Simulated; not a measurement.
# Ge: a test of stability by relaxation and further scans, part 2 of 2

Aim: for Ge, break the symmetry and see whether a relaxation comes back and disturb the structure and relax it again.

DFT r2SCAN, scalar-relativistic, plane waves, PAW. Earlier steps stand in the parts before.

## 7. Relaxation of the disturbed structure

File input.yaml:

```yaml
crystal:
  lattice:
    - [5.5470837536, 0.0, 0.0]
    - [2.7735418768, 5.1009774132, 0.0]
    - [2.7735418768, 0.0, 5.2924330543]
  atoms:
    - { symbol: Ge, position: [0.2759996696, -0.0049640265, -0.0420541326] }
    - { symbol: Ge, position: [0.2273279548, 0.5753991763, 0.0269582668] }
    - { symbol: Ge, position: [0.7001806722, 0.0405204798, -0.0102491496] }
    - { symbol: Ge, position: [0.5138164247, -0.0177247979, 0.5403301565] }
    - { symbol: Ge, position: [0.7637706723, 0.452667308, 0.0216778108] }
    - { symbol: Ge, position: [0.5016415112, 0.5016739172, 0.4756365278] }
    - { symbol: Ge, position: [0.0177069802, -0.0361843299, 0.4703830078] }
    - { symbol: Ge, position: [-0.0004438851, 0.488612273, 0.5173175125] }
basis:
  ecutwfc: 500
kpoints:
  mp_grid: { grid: [8, 8, 8] }
hamiltonian:
  xc: r2scan
scf:
  occupations: { method: gaussian, width: 0.15 }
output:
  forces: true
  stress: true
  eigenvalues: true
relax:
  adjacent_minimum: "off"
  f_tol: 0.01
  max_steps: 80
  cell: { stress_tol: 0.1 }
```

On the command line:

```
$ dft run input.yaml --threads 2 --pin off --max-ram 5120MiB --backend cpu --events-out ev --progress --plain --runs-dir out
```

Log:

```text
Warning: RAYON_NUM_THREADS=2 ignored (pool sized by the plan → 2); use --threads N
Engine: dft, x86_64-unknown-linux-gnu
Pseudopotentials: kind: paw
Pseudopotential: Ge, paw, valence charge 14, recommended cutoff 500 eV (meta_gga), Ge.paw
Functional definition: r2SCAN
  parameter k0 = 0.174
  parameter k1 = 0.065
  parameter a1 = 4.9479
  exchange = r2scan_x(k0 = k0, k1 = k1, a1 = a1)
  correlation = r2scan_c
Crystal: 8 atoms, lattice volume = 149.752 Å³
Basis set: ecut = 500 eV, 3807 PW (Γ), exchange–correlation on 180×180×180 points (64 copies of the dense FFT grid, shifted against one another)
Bands: 68, of which v1, the nominal top of the filled ones, is band 56 counted from 1 (55 counted from 0)
Symmetry: 1 space group operations
Space group: P1 (ITA 1), of the structure as read, at distance tolerance 5.3e-5 Å
k-points: 260 of 512 (time reversal used)
Non-local potential: Ge, projectors of the file, l = 0: 2, l = 1: 2, l = 2: 3, l = 3: 1
PAW form: soft (Blöchl's): semilocal exchange-correlation on the pseudo side does not see the compensation charge
PAW frozen core: Ge, regenerated for the run's functional (the file was generated under x = pbe(κ = 0.804, μ = 0.2195149727645171), c = pbe(β = 0.06672455060314922))
PAW one-centre angular grid: Ge, 590 points (default); XC on 160 Gauss nodes
Initial density: superposition of atomic densities (neutral atoms: chi_scale 0, normalization atom), corrected by the library's trained network
Initial wavefunctions: pseudopotential atomic-orbital guess
Functional: x = r2scan, c = r2scan; τ floored in thin density (d = 2e-4 eV/Å³)
SCF iter   1: F=—  HF=-34419.089651 eV  |F-HF|=—  |Δ(HF+E_count)|=         —  Δρ=6.85e-3  dr2=2.90e-2  dr2_τ=9.87e-3  ethr=1.77e-3  ⟨swp⟩=5.3  Hψ=60969  notcnv=0  defer=22
preconditioner: auto → Kerker (q_TF=auto, 2.599 Å⁻¹)  [metal: Δε(μ)=0.003 eV  Ē_g=23.417 eV  σ=0.150 eV  W_gap=0.01  n_scr=46 (ndim 8)  ℏωp=32.1 eV  f_vac=0.000  D(μ)=2.92/eV (n_scr^D=16)]
SCF iter   2: F=—  HF=-34419.183999 eV  |F-HF|=—  |Δ(HF+E_count)|=   9.43e-2  Δρ=2.47e-3  dr2=6.76e-3  dr2_τ=1.02e-4  ethr=2.59e-5  ⟨swp⟩=2.0  Hψ=35971  notcnv=0  defer=877
SCF iter   3: F=—  HF=-34419.185963 eV  |F-HF|=—  |Δ(HF+E_count)|=   1.96e-3  Δρ=1.70e-3  dr2=3.46e-3  dr2_τ=2.64e-5  ethr=6.04e-6  ⟨swp⟩=1.0  Hψ=16436  notcnv=0  defer=877
SCF iter   4: F=—  HF=-34419.187003 eV  |F-HF|=—  |Δ(HF+E_count)|=   1.04e-3  Δρ=7.47e-4  dr2=6.93e-4  dr2_τ=5.69e-6  ethr=3.09e-6  ⟨swp⟩=2.0  Hψ=17628  notcnv=0  defer=877
SCF iter   5: F=—  HF=-34419.187195 eV  |F-HF|=—  |Δ(HF+E_count)|=   1.92e-4  Δρ=1.70e-4  dr2=4.01e-5  dr2_τ=3.41e-7  ethr=6.18e-7  ⟨swp⟩=2.0  Hψ=31025  notcnv=0  defer=877
SCF iter   6: F=—  HF=-34419.187182 eV  |F-HF|=—  |Δ(HF+E_count)|=   1.33e-5  Δρ=3.68e-5  dr2=2.53e-6  dr2_τ=1.78e-8  ethr=3.58e-8  ⟨swp⟩=2.0  Hψ=31026  notcnv=0  defer=877
SCF iter   7: F=—  HF=-34419.187183 eV  |F-HF|=—  |Δ(HF+E_count)|=   6.22e-7  Δρ=7.99e-6  dr2=1.79e-7  dr2_τ=8.22e-10  ethr=2.26e-9  ⟨swp⟩=2.0  Hψ=26074  notcnv=0  defer=877
SCF iter   8: F=-34419.187183 eV  HF=-34419.187183 eV  |F-HF|=5.02e-10  |Δ(HF+E_count)|=   5.91e-8  Δρ=2.50e-6  dr2=1.91e-8  dr2_τ=1.20e-10  ethr=8.93e-11  ⟨swp⟩=8.2  Hψ=68463  notcnv=0
SCF 1 converged in 8 iterations: F = -34419.187183 eV  dr2 = 1.91e-8
relax step   1: F+E_penalty+E_count = -34419.18718259 eV  Δ(F+E_penalty+E_count) = +0.000e0 eV  max|allowed force component| = 3.730e0 eV/Å  Δτ_max = 0.0000 Å  P = +4.381 GPa  Ω = 149.752 Å³  (8 SCF iters, dr2 threshold 1.00e-7 eV, accepted)
Crystal: 8 atoms, lattice volume = 148.783 Å³
Basis set: ecut = 500 eV, 3781 PW (Γ), exchange–correlation on 180×180×180 points (64 copies of the dense FFT grid, shifted against one another)
Initial density: handed on by an earlier stage of this run
Initial wavefunctions: those handed on with the density
iter 1 solved again at ethr=1.07e-4 eV; its pass at ethr=3.10e-3 eV (dr2=1.20e-1 eV) is discarded
SCF iter   1: F=—  HF=-34419.286068 eV  |F-HF|=—  |Δ(HF+E_count)|=         —  Δρ=1.04e-2  dr2=1.20e-1  dr2_τ=5.83e-1  ethr=1.07e-4  ⟨swp⟩=1.2  Hψ=84055  notcnv=0
preconditioner: auto → Kerker (q_TF=auto, 2.602 Å⁻¹)  [metal: Δε(μ)=0.002 eV  Ē_g=23.315 eV  σ=0.150 eV  W_gap=0.01  n_scr=46 (ndim 8)  ℏωp=32.2 eV  f_vac=0.000  D(μ)=3.01/eV (n_scr^D=16)]
SCF iter   2: F=—  HF=-34420.007602 eV  |F-HF|=—  |Δ(HF+E_count)|=   7.22e-1  Δρ=7.40e-3  dr2=5.12e-2  dr2_τ=3.87e-4  ethr=1.07e-4  ⟨swp⟩=3.0  Hψ=37166  notcnv=0  defer=2
SCF iter   3: F=—  HF=-34420.012221 eV  |F-HF|=—  |Δ(HF+E_count)|=   4.62e-3  Δρ=3.07e-3  dr2=1.23e-2  dr2_τ=8.26e-5  ethr=4.57e-5  ⟨swp⟩=1.0  Hψ=17682  notcnv=0  defer=2
SCF iter   4: F=—  HF=-34420.013291 eV  |F-HF|=—  |Δ(HF+E_count)|=   1.07e-3  Δρ=4.68e-4  dr2=3.61e-4  dr2_τ=4.51e-6  ethr=1.10e-5  ⟨swp⟩=2.0  Hψ=21078  notcnv=0  defer=2
SCF iter   5: F=—  HF=-34420.013323 eV  |F-HF|=—  |Δ(HF+E_count)|=   3.19e-5  Δρ=2.13e-4  dr2=6.99e-5  dr2_τ=1.01e-6  ethr=3.22e-7  ⟨swp⟩=2.0  Hψ=32266  notcnv=0  defer=2
SCF iter   6: F=—  HF=-34420.013304 eV  |F-HF|=—  |Δ(HF+E_count)|=   1.88e-5  Δρ=8.79e-5  dr2=1.85e-5  dr2_τ=8.50e-8  ethr=6.24e-8  ⟨swp⟩=2.0  Hψ=32249  notcnv=0  defer=2
SCF iter   7: F=—  HF=-34420.013309 eV  |F-HF|=—  |Δ(HF+E_count)|=   5.08e-6  Δρ=3.59e-5  dr2=3.08e-6  dr2_τ=9.69e-9  ethr=1.65e-8  ⟨swp⟩=2.0  Hψ=21849  notcnv=0  defer=2
SCF iter   8: F=-34420.013309 eV  HF=-34420.013309 eV  |F-HF|=4.43e-7  |Δ(HF+E_count)|=   1.65e-7  Δρ=1.88e-5  dr2=6.75e-7  dr2_τ=3.13e-9  ethr=7.14e-10  ⟨swp⟩=5.3  Hψ=64358  notcnv=0
SCF 2 converged in 8 iterations: F = -34420.013309 eV  dr2 = 6.75e-7
relax step   2: F+E_penalty+E_count = -34420.01330864 eV  Δ(F+E_penalty+E_count) = -8.261e-1 eV  max|allowed force component| = 1.304e0 eV/Å  Δτ_max = 0.1938 Å  P = +1.647 GPa  Ω = 148.783 Å³  energy of the carried Pulay correction = +3.463e-4 eV  (8 SCF iters, dr2 threshold 8.00e-7 eV, accepted)
Crystal: 8 atoms, lattice volume = 149.927 Å³
Basis set: ecut = 500 eV, 3811 PW (Γ), exchange–correlation on 180×180×180 points (64 copies of the dense FFT grid, shifted against one another)
iter 1 solved again at ethr=7.41e-5 eV; its pass at ethr=3.10e-3 eV (dr2=8.30e-2 eV) is discarded
SCF iter   1: F=—  HF=-34419.469502 eV  |F-HF|=—  |Δ(HF+E_count)|=         —  Δρ=9.46e-3  dr2=8.34e-2  dr2_τ=4.83e-1  ethr=7.41e-5  ⟨swp⟩=1.2  Hψ=83813  notcnv=0
preconditioner: auto → Kerker (q_TF=auto, 2.599 Å⁻¹)  [metal: Δε(μ)=0.003 eV  Ē_g=23.308 eV  σ=0.150 eV  W_gap=0.01  n_scr=46 (ndim 8)  ℏωp=32.1 eV  f_vac=0.000  D(μ)=3.28/eV (n_scr^D=16)]
SCF iter   2: F=—  HF=-34420.192173 eV  |F-HF|=—  |Δ(HF+E_count)|=   7.23e-1  Δρ=6.35e-3  dr2=3.01e-2  dr2_τ=3.02e-4  ethr=7.41e-5  ⟨swp⟩=2.2  Hψ=35047  notcnv=0
SCF iter   3: F=—  HF=-34420.199237 eV  |F-HF|=—  |Δ(HF+E_count)|=   7.06e-3  Δρ=3.35e-3  dr2=1.08e-2  dr2_τ=7.79e-5  ethr=2.69e-5  ⟨swp⟩=1.0  Hψ=17958  notcnv=0
SCF iter   4: F=—  HF=-34420.202943 eV  |F-HF|=—  |Δ(HF+E_count)|=   3.71e-3  Δρ=4.87e-4  dr2=3.31e-4  dr2_τ=3.64e-6  ethr=9.64e-6  ⟨swp⟩=2.0  Hψ=21741  notcnv=0
SCF iter   5: F=—  HF=-34420.203053 eV  |F-HF|=—  |Δ(HF+E_count)|=   1.10e-4  Δρ=1.82e-4  dr2=3.75e-5  dr2_τ=8.38e-7  ethr=2.95e-7  ⟨swp⟩=2.0  Hψ=32190  notcnv=0
SCF iter   6: F=—  HF=-34420.203049 eV  |F-HF|=—  |Δ(HF+E_count)|=   3.39e-6  Δρ=6.19e-5  dr2=5.54e-6  dr2_τ=4.48e-8  ethr=3.35e-8  ⟨swp⟩=2.0  Hψ=32186  notcnv=0
SCF iter   7: F=-34420.203054 eV  HF=-34420.203054 eV  |F-HF|=2.60e-9  |Δ(HF+E_count)|=   5.06e-6  Δρ=1.77e-5  dr2=6.11e-7  dr2_τ=5.71e-9  ethr=7.14e-10  ⟨swp⟩=3.5  Hψ=59797  notcnv=0
SCF 3 converged in 7 iterations: F = -34420.203054 eV  dr2 = 6.11e-7
relax step   3: F+E_penalty+E_count = -34420.20305417 eV  Δ(F+E_penalty+E_count) = -1.897e-1 eV  max|allowed force component| = 3.777e-1 eV/Å  Δτ_max = 0.2000 Å  P = +0.570 GPa  Ω = 149.927 Å³  energy of the carried Pulay correction = -6.203e-5 eV  (7 SCF iters, dr2 threshold 8.00e-7 eV, accepted)
[... 12 lines left out ...]
relax step   4: F+E_penalty+E_count = -34420.25437176 eV  Δ(F+E_penalty+E_count) = -5.132e-2 eV  max|allowed force component| = 1.969e-2 eV/Å  Δτ_max = 0.2000 Å  P = +0.030 GPa  Ω = 151.488 Å³  energy of the carried Pulay correction = -6.148e-4 eV  (7 SCF iters, dr2 threshold 8.00e-7 eV, accepted)
[... 11 lines left out ...]
relax step   5: F+E_penalty+E_count = -34420.25650425 eV  Δ(F+E_penalty+E_count) = -2.132e-3 eV  max|allowed force component| = 5.561e-3 eV/Å  Δτ_max = 0.0278 Å  P = -0.006 GPa  Ω = 151.431 Å³  energy of the carried Pulay correction = -5.946e-4 eV  (6 SCF iters, dr2 threshold 5.32e-7 eV, accepted)
Initial wavefunctions: pseudopotential atomic-orbital guess (no wavefunctions were taken with the density)
iter 1 solved again at ethr=4.49e-8 eV; its pass at ethr=3.10e-3 eV (dr2=5.03e-5 eV) is discarded
SCF iter   1: F=—  HF=-34420.256993 eV  |F-HF|=—  |Δ(HF+E_count)|=         —  Δρ=1.09e-4  dr2=9.34e-7  dr2_τ=5.92e-7  ethr=4.49e-8  ⟨swp⟩=2.1  Hψ=96779  notcnv=0
preconditioner: auto → Kerker (q_TF=auto, 2.595 Å⁻¹)  [metal: Δε(μ)=0.006 eV  Ē_g=23.234 eV  σ=0.150 eV  W_gap=0.02  n_scr=46 (ndim 8)  ℏωp=31.9 eV  f_vac=0.000  D(μ)=3.10/eV (n_scr^D=16)]
SCF iter   2: F=—  HF=-34420.257117 eV  |F-HF|=—  |Δ(HF+E_count)|=   1.24e-4  Δρ=5.63e-5  dr2=4.02e-7  dr2_τ=6.54e-7  ethr=8.34e-10  ⟨swp⟩=2.0  Hψ=32309  notcnv=0
SCF iter   3: F=—  HF=-34420.257165 eV  |F-HF|=—  |Δ(HF+E_count)|=   4.74e-5  Δρ=1.02e-5  dr2=6.30e-8  dr2_τ=1.75e-8  ethr=3.59e-10  ⟨swp⟩=2.0  Hψ=22637  notcnv=0
SCF iter   4: F=—  HF=-34420.257165 eV  |F-HF|=—  |Δ(HF+E_count)|=   9.27e-7  Δρ=4.97e-6  dr2=1.15e-8  dr2_τ=4.62e-9  ethr=5.62e-11  ⟨swp⟩=2.0  Hψ=32219  notcnv=0
SCF iter   5: F=—  HF=-34420.257166 eV  |F-HF|=—  |Δ(HF+E_count)|=   3.38e-7  Δρ=6.23e-7  dr2=7.43e-10  dr2_τ=3.68e-11  ethr=1.03e-11  ⟨swp⟩=2.0  Hψ=21899  notcnv=0
SCF iter   6: F=-34420.257166 eV  HF=-34420.257166 eV  |F-HF|=4.37e-11  |Δ(HF+E_count)|=   2.42e-9  Δρ=1.76e-7  dr2=5.39e-11  dr2_τ=9.11e-13  ethr=1.00e-12  ⟨swp⟩=4.0  Hψ=52320  notcnv=0
SCF 6 converged in 6 iterations: F = -34420.257166 eV  dr2 = 5.39e-11
relax step   6: F+E_penalty+E_count = -34420.25716578 eV  Δ(F+E_penalty+E_count) = -6.615e-4 eV  max|allowed force component| = 5.521e-3 eV/Å  Δτ_max = 0.0000 Å  P = -0.003 GPa  Ω = 151.431 Å³  stress off target by 9.95e-2 GPa  SCF on the basis re-selected at this cell (its energy is not comparable with the rows above)  (6 SCF iters)
basis re-selected at this cell: Δ(F+E_penalty+E_count) = -6.615e-4 eV, ΔP = +0.003 GPa vs the last step (what re-selecting the basis moved, of the pressure what is left beyond the Pulay correction that the steps carried, after the strain that the cell walked since its last selection, with what the two solves' SCF thresholds leave and, on support functions, any second-order correction that the steps lacked; it is no measure of the basis error at this ecutwfc). This SCF's stress stands 9.95e-2 GPa from its target on what of the cell is left free (relax.cell.stress_tol is 1.00e-1 GPa) and its largest allowed force component is 5.52e-3 eV/Å (relax.f_tol is 1.00e-2 eV/Å): within both
SCF converged after 6 iterations
Free energy (F): -34420.257166 eV
Harris-Foulkes:  -34420.257166 eV  (|F-HF|=4.37e-11)
Internal energy: -34420.222245 eV  (E = F + TS)
E sigma→0 (E₀):  -34420.239705 eV
Entropy (-TS):   -0.034921 eV (-4.365 meV/atom)
Fermi energy:    10.722491 eV
--- Per-component energies (eV) ---
  E_band       = -996.975641
  E_kinetic    = 883.488156
  E_local      = -17361.954832  (includes V_loc(G=0)·N_el)
  E_nonlocal   = 3342.607203
  E_hartree    = 7611.167634
  E_xc         = -552.658130
  E_vxc        = -544.012369  (∫ρ·V_xc dr)
  E_paw        = -16254.650404  (= ΣΔE_a)
  E_vpaw       = -2570.579445  (= ΣTr[D̂ρ^β])
  E_aug_tail   = 0.000126  (compensation charges beyond the density's cutoff)
  E_vtau       = 31.139895  (kinetic-family band-sum trace: ∫τ·v_τ [+ j·A + Jᵃ·Aᵃ] dr)
  E_ewald      = -12079.535873
  E_core_change = -8.686126  (= ΣΔE_core)
  E_smearing   = -0.034921  (= −TS)
  E_closure    = 0.000000  (closes the sum)
  Σ components = -34420.257166   (vs F -34420.257166, Δ=0.00e0)
--- Forces (eV/Å), atoms counted from 1 ---
  atom   1  Ge    -0.00552133    -0.00211863    -0.00004935
  atom   2  Ge    -0.00148053     0.00255652     0.00064847
  atom   3  Ge    -0.00189217     0.00027444     0.00029285
  atom   4  Ge    -0.00449815     0.00253649     0.00255549
  atom   5  Ge     0.00461174     0.00010801    -0.00360072
  atom   6  Ge     0.00527896    -0.00547704     0.00198041
  atom   7  Ge    -0.00133493     0.00360654     0.00188922
  atom   8  Ge     0.00483679    -0.00148661    -0.00371497
  max |Σ_I F_I| component: 1.41e-6 eV/Å
--- Stress (GPa, compression-positive) ---
       -0.059696       0.025995       0.041568
        0.025995      -0.035554      -0.025993
        0.041568      -0.025993       0.085803
  P = ⅓ Tr σ = -0.0031 GPa (-0.031 kbar)
--- Band table (eV; the first three rows and the last of 260) ---
  k-point 0: bands = ["-14.6911", "-14.6706", "-14.6448", "-14.6296", "-14.6238", "-14.6147", "-14.5984", "-14.5953", "-14.5911", "-14.5883", "-14.5820", "-14.5662", "-14.5564", "-14.5472", "-14.5397", "-14.5302", "-14.5126", "-14.5122", "-14.5069", "-14.5018", "-14.4908", "-14.4868", "-14.4824", "-14.4741", "-14.4714", "-14.4681", "-14.4592", "-14.4569", "-14.4502", "-14.4467", "-14.4439", "-14.4393", "-14.4374", "-14.4327", "-14.4278", "-14.4242", "-14.4095", "-14.3992", "-14.3989", "-14.3428", "-3.0519", "1.2649", "1.5652", "3.2847", "3.5881", "3.6264", "3.7479", "4.6240", "5.2661", "5.7305", "6.3543", "6.4768", "6.5690", "6.6037", "8.2187", "8.2783", "13.5452", "14.6970", "14.9141", "15.1846", "15.2617", "15.7419", "15.8781", "16.0126", "16.4636", "16.5861", "17.9360", "18.2568"]
  k-point 1: bands = ["-14.6851", "-14.6673", "-14.6472", "-14.6346", "-14.6236", "-14.6134", "-14.5958", "-14.5950", "-14.5924", "-14.5879", "-14.5822", "-14.5705", "-14.5632", "-14.5404", "-14.5324", "-14.5287", "-14.5171", "-14.5134", "-14.5083", "-14.5075", "-14.4883", "-14.4827", "-14.4821", "-14.4806", "-14.4787", "-14.4716", "-14.4678", "-14.4592", "-14.4578", "-14.4542", "-14.4423", "-14.4337", "-14.4325", "-14.4294", "-14.4213", "-14.4122", "-14.4111", "-14.3932", "-14.3918", "-14.3483", "-2.9655", "0.8238", "1.6268", "2.9571", "3.0910", "3.9887", "4.3479", "5.2485", "5.3834", "5.4205", "5.9773", "6.0215", "6.9165", "7.1066", "7.9704", "9.1414", "13.0697", "13.1661", "14.7328", "15.0277", "15.0653", "16.1345", "16.1825", "16.4726", "16.7471", "17.0956", "17.2095", "17.8338"]
  k-point 2: bands = ["-14.6719", "-14.6558", "-14.6532", "-14.6440", "-14.6234", "-14.6099", "-14.5961", "-14.5945", "-14.5918", "-14.5833", "-14.5826", "-14.5757", "-14.5678", "-14.5427", "-14.5412", "-14.5297", "-14.5180", "-14.5152", "-14.5085", "-14.5043", "-14.5042", "-14.4909", "-14.4878", "-14.4869", "-14.4749", "-14.4729", "-14.4680", "-14.4559", "-14.4541", "-14.4474", "-14.4422", "-14.4384", "-14.4327", "-14.4300", "-14.4201", "-14.4110", "-14.4074", "-14.3758", "-14.3748", "-14.3586", "-2.7066", "-0.0515", "1.8709", "2.6063", "2.6796", "4.4237", "4.4450", "4.9705", "5.4783", "5.8364", "6.1378", "6.6746", "7.3935", "7.5998", "7.8139", "10.6804", "11.4364", "11.5788", "14.5714", "14.6485", "14.9368", "15.5426", "15.7611", "16.2779", "16.5241", "16.6773", "16.9319", "17.9986"]
  k-point 259: bands = ["-14.6457", "-14.6399", "-14.6222", "-14.6171", "-14.6110", "-14.5937", "-14.5832", "-14.5763", "-14.5743", "-14.5687", "-14.5650", "-14.5568", "-14.5438", "-14.5324", "-14.5311", "-14.5250", "-14.5239", "-14.5210", "-14.5154", "-14.5053", "-14.5030", "-14.4919", "-14.4884", "-14.4864", "-14.4816", "-14.4788", "-14.4770", "-14.4741", "-14.4737", "-14.4727", "-14.4658", "-14.4644", "-14.4480", "-14.4417", "-14.4338", "-14.4268", "-14.4206", "-14.4139", "-14.3818", "-14.3691", "-1.2190", "-0.9894", "1.2850", "1.4417", "1.6362", "1.9195", "4.1128", "4.4945", "7.8793", "8.1147", "8.1849", "8.2717", "9.5812", "9.8581", "9.9558", "10.4202", "11.3076", "11.4775", "12.0796", "12.3240", "12.6140", "13.1428", "14.8696", "15.1227", "16.0252", "16.3021", "16.5178", "16.7183"]
--- Relaxed structure (5 steps of the walk, 5 accepted, 1 SCFs on fresh bases) ---
  F+E_penalty+E_count = -34420.25716578 eV   max|allowed force component| = 5.521e-3 eV/Å   (the final SCF, on the basis selected at the relaxed cell)
  cell:  # Å, volume = 151.4307 Å³
    - [5.553170582032923, -0.004487132974261876, -0.0020284647942293487]
    - [2.7724590212559086, 5.190371565465408, 0.0006926651180523642]
    - [2.774649947220815, -0.0004726037680653991, 5.250530315459522]
  atoms:
    - { symbol: Ge, position: [0.25536445276463665, 0.0007878194634923213, -0.00027065605228028457] }
    - { symbol: Ge, position: [0.22436249308149944, 0.5599518575270742, 0.000172243887386174] }
    - { symbol: Ge, position: [0.7296252085451889, -0.0009186954878220946, 7.018459001205358e-5] }
    - { symbol: Ge, position: [0.5605537109592318, 3.136526048764279e-5, 0.5027756610244646] }
    - { symbol: Ge, position: [0.7834603389110821, 0.44005494206134754, 0.00016600562494481158] }
    - { symbol: Ge, position: [0.4418281723805542, 0.5006429650303948, 0.5000136460782941] }
    - { symbol: Ge, position: [0.06276219768659655, -0.00024147448354258297, 0.4968486533375866] }
    - { symbol: Ge, position: [-0.05795657442878871, 0.4996912206285682, 0.5002242615095921] }
```

Run time: 13 min. Hardware: 2 threads of Intel Xeon Platinum 8488C (Sapphire Rapids), shared host; peak memory 2.5 GiB.

Relaxation path:

```
step  energy from step 1 (eV/cell)  largest force component (eV/Å)  pressure (GPa)  volume (Å³)
   1                        0.0000                          3.7296            4.38       149.75
   2                       -0.8261                          1.3041            1.65       148.78
   3                       -1.0159                          0.3777            0.57       149.93
   4                       -1.0672                          0.0197            0.03       151.49
   5                       -1.0693                          0.0056           -0.01       151.43
   6                       -1.0700                          0.0055            0.00       151.43
```

Step 1 is the start. Step 6 repeats the geometry before it on a plane-wave basis chosen anew for that cell, so its energy need not be comparable with the rows above.

|  | before | after | change |
| --- | --- | --- | --- |
| a (Å) | 5.547 | 5.553 | +0.1 % |
| b (Å) | 5.806 | 5.884 | +1.3 % |
| c (Å) | 5.975 | 5.939 | -0.6 % |
| α (°) | 77.19 | 77.28 | +0.1 % |
| β (°) | 62.34 | 62.17 | -0.3 % |
| γ (°) | 61.47 | 61.94 | +0.8 % |
| volume (Å³/atom) | 18.72 | 18.93 | +1.1 % |
| shortest distance (Å) | 2.215 | 2.629 | +18.7 % |
| space group (0.01 Å) | P1 | Cm | changed |

## 8. Summary of results

What follows sums up all 2 parts. Changes of volume or cell count from the first structure of part 1.

| quantity | value |
| --- | --- |
| cost of the disturbance (symmetry broken, then relaxed, step 5) | 120.9 meV/atom |
| end of the relaxation, from the reference (symmetry broken, then relaxed, step 5) | -12.8 meV/atom |
| final space group (symmetry broken, then relaxed, step 5) | Fmm2 (tolerance 0.05 Å; reference Cmmm) |
| volume change (symmetry broken, then relaxed, step 5) | +1.12 % |

What this shows: Symmetry broken, then relaxed, step 5: it ends 12.8 meV/atom below the reference in Fmm2: the more symmetric structure was not the lowest nearby.
